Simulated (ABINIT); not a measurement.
BP: relaxation of cell and atoms with r2SCAN

Crystal: BP.

```
CELL_PARAMETERS angstrom
3.18832 0.00000 0.00000
-1.59416 2.76116 0.00000
0.00000 0.00000 5.29007
ATOMIC_POSITIONS crystal
P 0.33333 0.66667 0.37459
P 0.66667 0.33333 0.87459
B 0.33333 0.66667 0.00041
B 0.66667 0.33333 0.50041
```

Measurements of this composition are mostly on another form, of space group No. 216.

```json
{
 "Program": "ABINIT 10.8.3 (patched build)",
 "Task": "relaxation of cell and atoms",
 "Functional": "r2SCAN",
 "Potentials or basis": "JTH PAW PBE v2.0",
 "Cutoff": "653 eV",
 "k mesh": "10 × 10 × 5",
 "Occupations": "fermi-dirac, width 0.05 eV",
 "Spin": "no spin polarisation",
 "Cell freedom (optcell)": "2",
 "Cutoff smearing ecutsm (Ha)": "0.5",
 "Optimiser (ionmov)": "2",
 "Force stop (Ha/bohr)": "0.0002",
 "Fine-grid cutoff": "1251.72 eV"
}
```

```yaml
Relaxed_volume: 11.66 Å³/atom
Relaxed_cell: a = 3.190 Å, b = 3.190 Å, c = 5.294 Å, α = 90.00°, β = 90.00°, γ = 120.00°
Space_group_after_relaxing_to_0.05_Å: P6_3mc (No. 186)
Energy_gained_by_relaxing: 0.0 meV/atom
Ionic_steps: 3
Pressure_after_relaxing: 0.0 GPa
Band_gap_on_the_k_mesh: 1.37 eV, indirect (least direct gap 2.92 eV)
Valence_electrons_inside_the_program's_atomic_spheres: P 1.61; B 1.86
```

Final structure:
```xyz
4
Lattice="3.1900 0.0000 0.0000 -1.5950 2.7626 0.0000 0.0000 0.0000 5.2938" Properties=species:S:1:pos:R:3 pbc="T T T"
P     0.0000    1.8417    1.9830
P     1.5950    0.9209    4.6299
B     0.0000    1.8417    0.0022
B     1.5950    0.9209    2.6491
```

Levels at points of the mesh, in eV from the valence-band top:
```csv
k point,band 6,band 7,band 8,band 9,band 10,band 11
"(0.00, 0.00, 0.00)",-0.47,0.00,0.00,2.92,2.92,3.40
"(0.50, 0.00, 0.00)",-4.61,-4.42,-2.21,1.40,4.07,4.77
```

Run time: 120 s on 4 MPI ranks on AMD EPYC 7571, on a shared host, peak memory 0.52 GiB a rank.

Caveat: the PAW data sets were made with another functional, which shifts forces and pressure a little; an odd mesh through Γ misses points on the zone boundary, where band edges often lie. r2SCAN opens gaps a little over a GGA but as a rule still falls short of measured ones.
